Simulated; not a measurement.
**Molecular dynamics of CaF2**

The input (input.yaml):

```yaml
crystal:
  lattice:
    - [5.626907, 0.0, 0.0]
    - [0.0, 5.626907, 0.0]
    - [0.0, 0.0, 5.626907]
  atoms:
    - { symbol: Ca, position: [0.4705111, 0.627859, 0.64197185] }
    - { symbol: F, position: [0.07208125, 0.19834389, 0.95558835] }
    - { symbol: F, position: [0.64407049, 0.91002827, 0.81941413] }
    - { symbol: Ca, position: [-0.08579777, 0.13422519, 0.61212994] }
    - { symbol: F, position: [0.49757229, 0.94763719, 0.40272354] }
    - { symbol: F, position: [0.23049026, 0.34745286, 1.3755823] }
    - { symbol: Ca, position: [-0.08250985, 0.56806449, 0.07460176] }
    - { symbol: F, position: [0.55174454, 0.27364894, 0.80215477] }
    - { symbol: F, position: [0.045356, 0.83873101, 0.24485691] }
    - { symbol: Ca, position: [0.37439074, -0.00557401, 0.03749931] }
    - { symbol: F, position: [0.08005242, 0.68838625, 0.7429919] }
    - { symbol: F, position: [0.68634322, 0.38411663, 0.30810918] }
basis:
  ecutwfc: 420.0
kpoints:
  mp_grid: { grid: [2, 2, 2] }
hamiltonian:
  xc: pbe
  dispersion: d3bj
  pseudopotentials: { kind: paw, paw: { folder: soft_1 } }
scf:
  occupations: { method: fermi_dirac, width: 0.36 }
  lower_state_search: "off"
md:
  timestep: 2.25
  n_steps: 360
  ensemble: nvt_langevin
  temperature: 3360.0
  initial_velocities: maxwell_boltzmann
  seed: 777341
  friction: 0.02
  temperature_schedule:
    - { n_steps: 270, end_temperature: 300.0 }
    - { n_steps: 90, end_temperature: 300.0 }
```

Run as:

```bash
$ dft run input.yaml --threads 1 --pin off --max-ram 3072MiB --backend cpu --events-out ev --progress --plain --runs-dir out
```

It goes on from the last frame of an earlier run, with new velocities.

Output, in part (step lines):

```
md step     0: t =     0.00 fs  T =  3080.0 K (target 3360.0 K)  F+E_penalty+E_count = -13755.62888414 eV  E_kin = 4.777450 eV  (11 SCF iters)
md step   359: t =   807.75 fs  T =   286.1 K (target 300.0 K)  F+E_penalty+E_count = -13760.14140640 eV  E_kin = 0.443780 eV  (6 SCF iters)
md step   360: t =   810.00 fs  T =   279.9 K (target 300.0 K)  F+E_penalty+E_count = -13760.12977164 eV  E_kin = 0.434129 eV  (8 SCF iters)
[... lines left out ...]
```

The steps, from the saved trajectory:

```
time (fs)  T (K)  potential energy less start (eV)
        0   3080                             0.000
       27   5571                            -0.516
       54   3514                             0.447
       81   3224                            -0.053
      108   3655                            -0.612
      135   3142                            -0.571
      162   2418                            -2.071
      189   2284                            -2.574
      216   2255                            -2.164
      243   2239                            -2.357
      270   2652                            -3.942
      297   1946                            -2.153
      324   2368                            -3.104
      351   1778                            -2.214
      378   2046                            -2.986
      405   1278                            -3.634
      432   1306                            -4.076
      459    798                            -3.937
      486    856                            -3.622
      513    983                            -3.894
      540    692                            -4.219
      567    530                            -4.306
      594    452                            -4.292
      621    259                            -4.286
      648    441                            -4.507
      675    222                            -4.400
      702    352                            -4.449
      729    193                            -4.361
      756    283                            -4.394
      783    349                            -4.428
      810    280                            -4.501
```

All steps were run. The schedule's set-point averaged 556 K over the second half and the system 568 K. A run of 0.81 ps of so small a system gives no equilibrium averages. Limits of this set-up: coarse k mesh.

Mean squared displacements from the first frame to the last, about the centre of mass: Ca 0.29 Å², F 2.31 Å².

Last frame:

```xyz
12
Lattice="5.6269 0.0000 0.0000 0.0000 5.6269 0.0000 0.0000 0.0000 5.6269" Properties=species:S:1:pos:R:3
Ca 2.612 4.112 4.517
F 1.825 3.162 6.473
F 1.675 5.890 5.728
Ca -0.296 1.044 4.363
F 3.846 5.152 2.619
F 0.927 2.729 9.155
Ca -0.097 3.918 1.678
F 4.602 1.953 6.679
F 0.976 5.454 2.961
Ca 2.663 1.219 1.897
F -1.180 4.835 5.371
F 3.574 2.109 3.889
```

Run time: 27 min on 1 thread of Arm Neoverse V1 (shared host), peak memory 0.51 GiB.
